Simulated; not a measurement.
# CH7AlO2Si: single points with varied inputs

Aim: run CH7AlO2Si under a spread of inputs, and see what each costs and gives.

Method: the settings change from run to run; program: unnamed code, Gaussian basis.

### 1 The geometry

The geometry comes from an earlier relaxation with PBE0-D4 in a triple-zeta def2 set; it is a stationary point, not always the lowest conformer.

SMILES `[CH3][AlH][O][SiH2]O`, 12 atoms, charge 0, spin multiplicity 1.

Atoms are counted from 1 here; the program's logs count them from 0.

Bond lengths: C1–Al2 1.941 Å, C1–H6 1.092 Å, C1–H7 1.096 Å, C1–H8 1.094 Å, Al2–O3 1.689 Å, Al2–H9 1.584 Å, O3–Si4 1.616 Å, Si4–O5 1.643 Å, Si4–H10 1.480 Å, Si4–H11 1.488 Å, O5–H12 0.958 Å. Angles: Al2–C1–H6 112.4°, Al2–C1–H7 110.5°, Al2–C1–H8 111.3°, H6–C1–H7 107.6°, H6–C1–H8 108.4°, H7–C1–H8 106.4°, C1–Al2–O3 119.7°, C1–Al2–H9 123.8°, O3–Al2–H9 116.5°, Al2–O3–Si4 171.9°, O3–Si4–O5 112.7°, O3–Si4–H10 110.3°, O3–Si4–H11 107.8°, O5–Si4–H10 104.5°, O5–Si4–H11 110.1°, H10–Si4–H11 111.5°, Si4–O5–H12 117.7°.

### 2 CAM-B3LYP/ANO-RCC-VTZP

Set apart from the defaults: multiplicity 3, restricted open-shell orbitals, the search for lower states set to light.

Input file in.yaml:

```yaml
crystal:
  periodic: [false, false, false]
  atoms:
    - {symbol: C, position_ang: [-2.508813, -0.005073, -0.729921]}
    - {symbol: Al, position_ang: [-0.641760, 0.460845, -0.983161]}
    - {symbol: O, position_ang: [0.477785, 0.124876, 0.235615]}
    - {symbol: Si, position_ang: [1.676805, -0.290519, 1.236437]}
    - {symbol: O, position_ang: [3.070567, -0.647440, 0.443245]}
    - {symbol: H, position_ang: [-2.657039, -0.690637, 0.107526]}
    - {symbol: H, position_ang: [-3.104445, 0.892964, -0.531338]}
    - {symbol: H, position_ang: [-2.930522, -0.463484, -1.629597]}
    - {symbol: H, position_ang: [-0.081583, 1.182440, -2.276849]}
    - {symbol: H, position_ang: [1.333169, -1.535818, 1.959567]}
    - {symbol: H, position_ang: [1.898513, 0.842573, 2.174636]}
    - {symbol: H, position_ang: [3.544422, 0.074173, 0.028039]}
basis:
  gaussian: {orbitals: ANO-RCC-VTZP}
magnetization: {spin_polarized: false, initial_magnetization: 2}
hamiltonian: {xc: {name: CAM-B3LYP}}
scf: {lower_state_search: light}
output: {forces: true}
```

Started as:

```bash
> dft run in.yaml --threads 4 --pin off --events-out ev --progress --plain --max-ram 10444MiB
```

The log of the run:

```text
Functional definition: CAM-B3LYP
  name "CAM-B3LYP"
  cite "Yanai, Tew & Handy, Chem. Phys. Lett. 393, 51 (2004) doi:10.1016/j.cplett.2004.06.011"
  cite "Iikura, Tsuneda, Yanai & Hirao, J. Chem. Phys. 115, 3540 (2001) doi:10.1063/1.1383587"
  cite "Becke, Phys. Rev. A 38, 3098 (1988) doi:10.1103/PhysRevA.38.3098"
  cite "Lee, Yang & Parr, Phys. Rev. B 37, 785 (1988) doi:10.1103/PhysRevB.37.785"
  cite "Vosko, Wilk & Nusair, Can. J. Phys. 58, 1200 (1980) doi:10.1139/p80-159"
  parameter alpha = 0.19
  parameter beta = 0.46
  parameter omega = 0.33/bohr
  parameter ac = 0.81
  # Exact exchange under (alpha + beta erf(omega r))/r, Becke's under what is left of 1/r.
  exchange = (1 - alpha - beta)*b88_x + beta*b88_x_sr(omega) + alpha*exact_x + beta*exact_x_lr(omega)
  correlation = (1 - ac)*vwn5_c + ac*lyp_c
1792 factors; their error is unknown
552 factors; integrals over basis functions are off by at most 1.6e-5 eV
mean field evaluation 1: about -19736.7834 eV, gradient 8.6e1 eV
mean field evaluation 2: about -19707.1848 eV, gradient 1.4e2 eV
mean field evaluation 4: about -19750.4879 eV, gradient 1.4e1 eV
mean field evaluation 8: about -19751.7220 eV, gradient 7.4e-1 eV
mean field evaluation 16: about -19751.7745 eV, gradient 1.3e-2 eV
mean field evaluation 32: about -19554.6042 eV, gradient 1.8e2 eV
mean field evaluation 64: about -19748.6626 eV, gradient 5.3e0 eV
mean field -19751.77455137 eV, -725.8643265292 hartree, gradient 6.0e-5 eV, S^2 2.000000; 8 other end points of the search recorded, 0 dependent functions left out
the calculation of the forces begins
reference -19751.77474441 eV, -725.8643336232 hartree; 29, 27 occupied and 227, 229 virtual orbitals, 1792 factors
Total energy: -19751.77474441 eV, -725.8643336232 hartree
Relativity: scalar
Atom 0 at    -2.508813    -0.005073    -0.729921 Å, force    -3.287188    -0.142281    -0.154210 eV/Å
Atom 1 at    -0.641760     0.460845    -0.983161 Å, force     1.393627    -0.182498     0.290320 eV/Å
Atom 2 at     0.477785     0.124876     0.235615 Å, force     0.232037    -0.067810     0.319554 eV/Å
Atom 3 at     1.676805    -0.290519     1.236437 Å, force    -0.025315    -0.046607     0.334268 eV/Å
Atom 4 at     3.070567    -0.647440     0.443245 Å, force     0.035253     0.107684    -0.057997 eV/Å
Atom 5 at    -2.657039    -0.690637     0.107526 Å, force     0.778838     0.017525    -0.029181 eV/Å
Atom 6 at    -3.104445     0.892964    -0.531338 Å, force     0.454892     0.031648     0.018401 eV/Å
Atom 7 at    -2.930522    -0.463484    -1.629597 Å, force     0.509522     0.027281     0.028563 eV/Å
Atom 8 at    -0.081583     1.182440    -2.276849 Å, force    -0.130529     0.302701    -0.560894 eV/Å
Atom 9 at     1.333169    -1.535818     1.959567 Å, force    -0.013809     0.134041    -0.072353 eV/Å
Atom 10 at     1.898513     0.842573     2.174636 Å, force     0.014184    -0.125641    -0.105209 eV/Å
Atom 11 at     3.544422     0.074173     0.028039 Å, force     0.038487    -0.056043    -0.011262 eV/Å
Dipole moment:    -0.505735     0.203148    -0.119558 e Å
```

Run time: 42 s. Hardware: 4 threads of Arm Neoverse V2, shared host; peak memory 1.8 GiB.

Largest force 3.294 eV/Å, dipole 2.68 D.

### 3 PBE0/pcseg-2

Set apart from the defaults: charge +1, multiplicity 2, coordinates scaled by 0.92, a point charge of 1.00 e beside it, the search for lower states set to light.

Input file in.yaml:

```yaml
crystal:
  periodic: [false, false, false]
  atoms:
    - {symbol: C, position_ang: [-2.308108, -0.004667, -0.671527]}
    - {symbol: Al, position_ang: [-0.590419, 0.423977, -0.904508]}
    - {symbol: O, position_ang: [0.439563, 0.114886, 0.216766]}
    - {symbol: Si, position_ang: [1.542660, -0.267277, 1.137522]}
    - {symbol: O, position_ang: [2.824922, -0.595645, 0.407785]}
    - {symbol: H, position_ang: [-2.444475, -0.635386, 0.098924]}
    - {symbol: H, position_ang: [-2.856090, 0.821527, -0.488831]}
    - {symbol: H, position_ang: [-2.696080, -0.426405, -1.499229]}
    - {symbol: H, position_ang: [-0.075056, 1.087845, -2.094701]}
    - {symbol: H, position_ang: [1.226516, -1.412952, 1.802802]}
    - {symbol: H, position_ang: [1.746632, 0.775167, 2.000665]}
    - {symbol: H, position_ang: [3.260869, 0.068240, 0.025796]}
basis:
  gaussian: {orbitals: pcseg-2, point_charges: [{charge: 1.00, position_ang: [6.996, 0.063, 0.238]}]}
total_charge: 1
magnetization: {spin_polarized: true, initial_magnetization: 1}
hamiltonian: {xc: {name: PBE0}}
scf: {lower_state_search: light}
```

Same command.

The log of the run:

```text
Functional definition: PBE0
  name "PBE0"
  cite "Adamo & Barone, J. Chem. Phys. 110, 6158 (1999) doi:10.1063/1.478522"
  cite "Perdew, Burke & Ernzerhof, Phys. Rev. Lett. 77, 3865 (1996) doi:10.1103/PhysRevLett.77.3865"
  parent pbe
  parameter a = 0.25
  parameter kappa = 0.804
  parameter beta = 0.06672455060314922
  exchange = (1 - a)*pbe_x(kappa = kappa, mu = beta*pi^2/3) + a*exact_x
  correlation = pbe_c(beta = beta)
1401 factors; their error is unknown
mean field evaluation 1: about -19671.7762 eV, gradient 8.8e1 eV
mean field evaluation 2: about -19600.5462 eV, gradient 1.5e2 eV
mean field evaluation 4: about -19697.9008 eV, gradient 2.0e1 eV
mean field evaluation 8: about -19700.0996 eV, gradient 2.9e-1 eV
mean field evaluation 16: about -19700.1908 eV, gradient 3.2e-3 eV
mean field -19700.19076630 eV, -723.9686573926 hartree, gradient 8.0e-5 eV, S^2 0.758299; 1 other end points of the search recorded, 0 dependent functions left out
reference -19700.19080957 eV, -723.9686589829 hartree; 28, 27 occupied and 228, 229 virtual orbitals, 1401 factors
Total energy: -19700.19080957 eV, -723.9686589829 hartree
```

Wall time 8 s (4 threads of Arm Neoverse V2, shared host); peak memory 0.87 GiB.

⟨S²⟩ 0.758.

### 4 B3LYP/6-31++G**

This run has a grid of angular degree 11, finite nuclei, relativity set to none.

Input file in.yaml:

```yaml
crystal:
  periodic: [false, false, false]
  atoms:
    - {symbol: C, position_ang: [-2.508813, -0.005073, -0.729921]}
    - {symbol: Al, position_ang: [-0.641760, 0.460845, -0.983161]}
    - {symbol: O, position_ang: [0.477785, 0.124876, 0.235615]}
    - {symbol: Si, position_ang: [1.676805, -0.290519, 1.236437]}
    - {symbol: O, position_ang: [3.070567, -0.647440, 0.443245]}
    - {symbol: H, position_ang: [-2.657039, -0.690637, 0.107526]}
    - {symbol: H, position_ang: [-3.104445, 0.892964, -0.531338]}
    - {symbol: H, position_ang: [-2.930522, -0.463484, -1.629597]}
    - {symbol: H, position_ang: [-0.081583, 1.182440, -2.276849]}
    - {symbol: H, position_ang: [1.333169, -1.535818, 1.959567]}
    - {symbol: H, position_ang: [1.898513, 0.842573, 2.174636]}
    - {symbol: H, position_ang: [3.544422, 0.074173, 0.028039]}
basis:
  gaussian: {orbitals: "6-31++G**", final_grid: {core_spheres: 5, valence_spheres: 4, degree: 11}, nuclear_model: gaussian}
hamiltonian: {xc: {name: B3LYP}, pseudopotentials: {relativity: none}}
output: {forces: true}
```

Launched as before.

The log of the run:

```text
Functional definition: B3LYP
  name "B3LYP"
  cite "Stephens, Devlin, Chabalowski & Frisch, J. Phys. Chem. 98, 11623 (1994) doi:10.1021/j100096a001"
  cite "Becke, Phys. Rev. A 38, 3098 (1988) doi:10.1103/PhysRevA.38.3098"
  cite "Lee, Yang & Parr, Phys. Rev. B 37, 785 (1988) doi:10.1103/PhysRevB.37.785"
  cite "Vosko, Wilk & Nusair, Can. J. Phys. 58, 1200 (1980) doi:10.1139/p80-159"
  parameter a0 = 0.2
  parameter ax = 0.72
  parameter ac = 0.81
  exchange = (1 - a0 - ax)*slater_x + ax*b88_x + a0*exact_x
  correlation = (1 - ac)*vwn_rpa_c + ac*lyp_c
1269 factors; integrals over basis functions are off by at most 9.8e-4 eV
mean field evaluation 1: about -19705.7830 eV, gradient 9.8e1 eV
mean field evaluation 2: about -19666.7243 eV, gradient 1.6e2 eV
mean field evaluation 4: about -19724.0634 eV, gradient 1.2e1 eV
mean field evaluation 8: about -19724.4839 eV, gradient 1.2e0 eV
mean field evaluation 16: about -19724.4872 eV, gradient 8.3e-5 eV
mean field -19724.48715682 eV, -724.8615332755 hartree, gradient 1.4e-5 eV, S^2 0.000000; 0 other end points of the search recorded, 0 dependent functions left out
the calculation of the forces begins
reference -19724.48750984 eV, -724.8615462487 hartree; 28, 28 occupied and 117, 117 virtual orbitals, 1269 factors
Total energy: -19724.48750984 eV, -724.8615462487 hartree
Atom 0 at    -2.508813    -0.005073    -0.729921 Å, force    -0.131393    -0.000999     0.035329 eV/Å
Atom 1 at    -0.641760     0.460845    -0.983161 Å, force    -0.337271     0.161663    -0.533020 eV/Å
Atom 2 at     0.477785     0.124876     0.235615 Å, force    -0.095372     0.087572    -0.046563 eV/Å
Atom 3 at     1.676805    -0.290519     1.236437 Å, force    -0.027838    -0.123560     0.958736 eV/Å
Atom 4 at     3.070567    -0.647440     0.443245 Å, force     0.361521    -0.271384    -0.223874 eV/Å
Atom 5 at    -2.657039    -0.690637     0.107526 Å, force    -0.016388    -0.106359     0.074756 eV/Å
Atom 6 at    -3.104445     0.892964    -0.531338 Å, force    -0.014492     0.056123     0.000097 eV/Å
Atom 7 at    -2.930522    -0.463484    -1.629597 Å, force    -0.069049    -0.013559    -0.082638 eV/Å
Atom 8 at    -0.081583     1.182440    -2.276849 Å, force     0.007547     0.016291     0.003973 eV/Å
Atom 9 at     1.333169    -1.535818     1.959567 Å, force    -0.006951     0.026542    -0.013332 eV/Å
Atom 10 at     1.898513     0.842573     2.174636 Å, force    -0.015655     0.004137    -0.019714 eV/Å
Atom 11 at     3.544422     0.074173     0.028039 Å, force     0.345342     0.163533    -0.153749 eV/Å
Dipole moment:    -0.190751     0.268288    -0.131773 e Å
```

Wall time 1.4 s (4 threads of Arm Neoverse V2, shared host); peak memory 0.32 GiB.

Largest force 0.967 eV/Å, dipole 1.70 D.

### 5 B2PLYP/aug-cc-pVTZ

Changes to in.yaml since step 4:

```diff
@@ -16,4 +16,4 @@
 basis:
-  gaussian: {orbitals: "6-31++G**", final_grid: {core_spheres: 5, valence_spheres: 4, degree: 11}, nuclear_model: gaussian}
-hamiltonian: {xc: {name: B3LYP}, pseudopotentials: {relativity: none}}
+  gaussian: {orbitals: aug-cc-pVTZ}
+hamiltonian: {xc: {name: B2PLYP}}
 output: {forces: true}
```

Same command.

The log of the run:

```text
Functional definition: B2PLYP
  name "B2PLYP"
  cite "Grimme, J. Chem. Phys. 124, 034108 (2006) doi:10.1063/1.2148954"
  cite "Becke, Phys. Rev. A 38, 3098 (1988) doi:10.1103/PhysRevA.38.3098"
  cite "Lee, Yang & Parr, Phys. Rev. B 37, 785 (1988) doi:10.1103/PhysRevB.37.785"
  parameter a = 0.53
  parameter c = 0.27
  exchange = (1 - a)*b88_x + a*exact_x
  correlation = (1 - c)*lyp_c + c*(mp2_os + mp2_ss)
2270 factors; integrals over basis functions are off by at most 1.0e-3 eV
mean field evaluation 1: about -19697.4020 eV, gradient 8.1e1 eV
mean field evaluation 2: about -19697.4990 eV, gradient 8.1e1 eV
mean field evaluation 4: about -19708.9013 eV, gradient 1.0e1 eV
mean field evaluation 8: about -19709.0930 eV, gradient 7.6e-1 eV
mean field evaluation 16: about -19709.0940 eV, gradient 5.9e-5 eV
mean field -19709.09397995 eV, -724.2958444595 hartree, gradient 2.8e-6 eV, S^2 0.000000; 0 other end points of the search recorded, 0 dependent functions left out
13 core orbitals not correlated: weight in the atoms' cores, before any rotation towards them, 1.000 or more for the frozen orbitals, at most 0.000 for the correlated occupied ones
reference -19709.09421565 eV, -724.2958531212 hartree; 15, 15 occupied and 371, 371 virtual orbitals, 2270 factors
second order -28.68866333 eV of doubles, -0.00000000 eV of singles
the calculation of the forces begins
Total energy: -19716.84015475 eV, -724.5805111327 hartree
Atom 0 at    -2.508813    -0.005073    -0.729921 Å, force    -0.199352    -0.045372     0.019863 eV/Å
Atom 1 at    -0.641760     0.460845    -0.983161 Å, force    -0.069983     0.131660    -0.304129 eV/Å
Atom 2 at     0.477785     0.124876     0.235615 Å, force    -0.099223     0.034098    -0.047754 eV/Å
Atom 3 at     1.676805    -0.290519     1.236437 Å, force    -0.078209    -0.022302     0.598525 eV/Å
Atom 4 at     3.070567    -0.647440     0.443245 Å, force     0.336849    -0.084851    -0.188314 eV/Å
Atom 5 at    -2.657039    -0.690637     0.107526 Å, force     0.001558     0.061259    -0.078342 eV/Å
Atom 6 at    -3.104445     0.892964    -0.531338 Å, force     0.043956    -0.078832    -0.015629 eV/Å
Atom 7 at    -2.930522    -0.463484    -1.629597 Å, force     0.027295     0.035964     0.080330 eV/Å
Atom 8 at    -0.081583     1.182440    -2.276849 Å, force    -0.038303    -0.033185     0.055612 eV/Å
Atom 9 at     1.333169    -1.535818     1.959567 Å, force     0.036201     0.090532    -0.042839 eV/Å
Atom 10 at     1.898513     0.842573     2.174636 Å, force    -0.006961    -0.091673    -0.052682 eV/Å
Atom 11 at     3.544422     0.074173     0.028039 Å, force     0.046171     0.002701    -0.024639 eV/Å
Dipole moment:    -0.179886     0.229597    -0.126868 e Å
```

It took 43 s on 4 threads of Arm Neoverse V2, shared host; peak memory 2 GiB.

Largest force 0.604 eV/Å, dipole 1.53 D.

### 6 wB97M-V/def2-SVPD

Options: atoms shaken by 0.03 Å.

Input file in.yaml:

```yaml
crystal:
  periodic: [false, false, false]
  atoms:
    - {symbol: C, position_ang: [-2.522817, -0.023486, -0.665808]}
    - {symbol: Al, position_ang: [-0.612806, 0.412408, -1.005433]}
    - {symbol: O, position_ang: [0.455007, 0.087833, 0.252283]}
    - {symbol: Si, position_ang: [1.668871, -0.252298, 1.234966]}
    - {symbol: O, position_ang: [3.067778, -0.610364, 0.422532]}
    - {symbol: H, position_ang: [-2.606619, -0.691101, 0.121428]}
    - {symbol: H, position_ang: [-3.120500, 0.885791, -0.569320]}
    - {symbol: H, position_ang: [-2.992091, -0.480265, -1.623592]}
    - {symbol: H, position_ang: [-0.130487, 1.208288, -2.250260]}
    - {symbol: H, position_ang: [1.368068, -1.509676, 1.956550]}
    - {symbol: H, position_ang: [1.903825, 0.829171, 2.161715]}
    - {symbol: H, position_ang: [3.528430, 0.063835, 0.027756]}
basis:
  gaussian: {orbitals: def2-SVPD}
hamiltonian: {xc: {name: wB97M-V}}
output: {forces: true}
```

The command is unchanged.

The log of the run:

```text
Functional definition: wB97M-V
  name "wB97M-V"
  cite "Mardirossian & Head-Gordon, J. Chem. Phys. 144, 214110 (2016) doi:10.1063/1.4952647"
  cite "Becke, J. Chem. Phys. 107, 8554 (1997) doi:10.1063/1.475007"
  cite "Vydrov & Van Voorhis, J. Chem. Phys. 133, 244103 (2010) doi:10.1063/1.3521275"
  # Of w^i u^j: cxij and so on, Table III.
  parameter omega = 0.3/bohr
  parameter cx = 0.15
  parameter cx01 = 1.007
  parameter cx10 = 0.259
  parameter css00 = 0.443
  parameter css04 = -1.437
  parameter css10 = -4.535
  parameter css20 = -3.390
  parameter css43 = 4.278
  parameter cos00 = 1.000
  parameter cos10 = 1.358
  parameter cos20 = 2.924
  parameter cos21 = -8.812
  parameter cos60 = -1.390
  parameter cos61 = 9.142
  parameter b = 6.0
  parameter c = 0.01
  gx(w, u) = 1 - cx + cx01*u + cx10*w
  gss(w, u) = css00 + css04*u^4 + css10*w + css20*w^2 + css43*w^4*u^3
  gos(w, u) = cos00 + cos10*w + (cos20 + cos21*u)*w^2 + (cos60 + cos61*u)*w^6
  exchange = spin_sum(e_x_unif_sr(omega)*gx(b97_w, b97_u_x)) + cx*exact_x_sr(omega) + exact_x_lr(omega)
  correlation = spin_sum(e_c_pw_mod_same_spin*gss(b97_w, b97_u_same))
      + integral(e_c_pw_mod_opposite_spin*gos(b97_w_opposite, b97_u_opposite)) + vv10(b, c)
1462 factors; their error is unknown
637 factors; integrals over basis functions are off by at most 7.7e-6 eV
mean field evaluation 1: about -19702.5726 eV, gradient 7.2e1 eV
mean field evaluation 2: about -19700.9823 eV, gradient 8.0e1 eV
mean field evaluation 4: about -19712.0991 eV, gradient 2.7e0 eV
mean field evaluation 8: about -19712.1210 eV, gradient 2.7e-2 eV
mean field evaluation 16: about -19712.1703 eV, gradient 5.2e-5 eV
mean field -19712.17030654 eV, -724.4088973765 hartree, gradient 5.2e-5 eV, S^2 0.000000; 0 other end points of the search recorded, 0 dependent functions left out
the calculation of the forces begins
reference -19712.17038448 eV, -724.4089002405 hartree; 28, 28 occupied and 142, 142 virtual orbitals, 1462 factors
Total energy: -19712.17038448 eV, -724.4089002405 hartree
Atom 0 at    -2.522817    -0.023486    -0.665808 Å, force     0.496847     0.865085    -3.966947 eV/Å
Atom 1 at    -0.612806     0.412408    -1.005433 Å, force    -1.575994     0.203438    -0.197404 eV/Å
Atom 2 at     0.455007     0.087833     0.252283 Å, force    -0.577839     0.329911    -0.472132 eV/Å
Atom 3 at     1.668871    -0.252298     1.234966 Å, force     0.713426    -1.344808     0.967519 eV/Å
Atom 4 at     3.067778    -0.610364     0.422532 Å, force    -1.311361    -2.502132     1.209283 eV/Å
Atom 5 at    -2.606619    -0.691101     0.121428 Å, force    -0.563799    -1.424867     1.949756 eV/Å
Atom 6 at    -3.120500     0.885791    -0.569320 Å, force    -0.085170     0.214665     0.518301 eV/Å
Atom 7 at    -2.992091    -0.480265    -1.623592 Å, force     0.738975     0.330351     1.343095 eV/Å
Atom 8 at    -0.130487     1.208288    -2.250260 Å, force     0.213944     0.051317    -0.273171 eV/Å
Atom 9 at     1.368068    -1.509676     1.956550 Å, force    -0.008971     0.006121     0.048770 eV/Å
Atom 10 at     1.903825     0.829171     2.161715 Å, force     0.082291     0.734884     0.430617 eV/Å
Atom 11 at     3.528430     0.063835     0.027756 Å, force     1.877650     2.536035    -1.557689 eV/Å
Dipole moment:    -0.139334     0.249299    -0.174385 e Å
```

Wall time 9 s (4 threads of Arm Neoverse V2, shared host); peak memory 0.66 GiB.

Largest force 4.090 eV/Å, dipole 1.61 D.

### 7 wPBEh/aug-cc-pVTZ

Input file in.yaml:

```yaml
crystal:
  periodic: [false, false, false]
  atoms:
    - {symbol: C, position_ang: [-2.508813, -0.005073, -0.729921]}
    - {symbol: Al, position_ang: [-0.641760, 0.460845, -0.983161]}
    - {symbol: O, position_ang: [0.477785, 0.124876, 0.235615]}
    - {symbol: Si, position_ang: [1.676805, -0.290519, 1.236437]}
    - {symbol: O, position_ang: [3.070567, -0.647440, 0.443245]}
    - {symbol: H, position_ang: [-2.657039, -0.690637, 0.107526]}
    - {symbol: H, position_ang: [-3.104445, 0.892964, -0.531338]}
    - {symbol: H, position_ang: [-2.930522, -0.463484, -1.629597]}
    - {symbol: H, position_ang: [-0.081583, 1.182440, -2.276849]}
    - {symbol: H, position_ang: [1.333169, -1.535818, 1.959567]}
    - {symbol: H, position_ang: [1.898513, 0.842573, 2.174636]}
    - {symbol: H, position_ang: [3.544422, 0.074173, 0.028039]}
basis:
  gaussian: {orbitals: aug-cc-pVTZ}
hamiltonian: {xc: {name: wPBEh}}
```

The command is unchanged.

The log of the run:

```text
Functional definition: wPBEh
  name "wPBEh"
  cite "Heyd, Scuseria & Ernzerhof, J. Chem. Phys. 118, 8207 (2003) doi:10.1063/1.1564060"
  cite "Krukau, Vydrov, Izmaylov & Scuseria, J. Chem. Phys. 125, 224106 (2006) doi:10.1063/1.2404663"
  cite "Heyd & Scuseria, J. Chem. Phys. 120, 7274 (2004) doi:10.1063/1.1668634"
  cite "Ernzerhof & Perdew, J. Chem. Phys. 109, 3313 (1998) doi:10.1063/1.476928"
  cite "Perdew, Burke & Ernzerhof, Phys. Rev. Lett. 77, 3865 (1996) doi:10.1103/PhysRevLett.77.3865"
  parent pbe
  parameter a = 0.25
  parameter omega = 0.11/bohr
  exchange = wpbe_x - a*pbe_x_sr(omega) + a*exact_x_sr(omega)
  correlation = pbe_c
1792 factors; their error is unknown
175 factors; integrals over basis functions are off by at most 2.1e-6 eV
mean field evaluation 1: about -19698.4412 eV, gradient 9.8e1 eV
mean field evaluation 2: about -19662.5879 eV, gradient 1.6e2 eV
mean field evaluation 4: about -19715.2642 eV, gradient 1.2e1 eV
mean field evaluation 8: about -19715.5702 eV, gradient 1.8e-1 eV
mean field evaluation 16: about -19715.6209 eV, gradient 1.2e-4 eV
mean field -19715.62092978 eV, -724.5357054417 hartree, gradient 1.9e-5 eV, S^2 0.000000; 0 other end points of the search recorded, 0 dependent functions left out
reference -19715.62100523 eV, -724.5357082144 hartree; 28, 28 occupied and 371, 371 virtual orbitals, 1792 factors
Total energy: -19715.62100523 eV, -724.5357082144 hartree
```

Run time: 7.5 s. Hardware: 4 threads of Arm Neoverse V2, shared host; peak memory 1.3 GiB.

(Continued in part 2 of 2.)
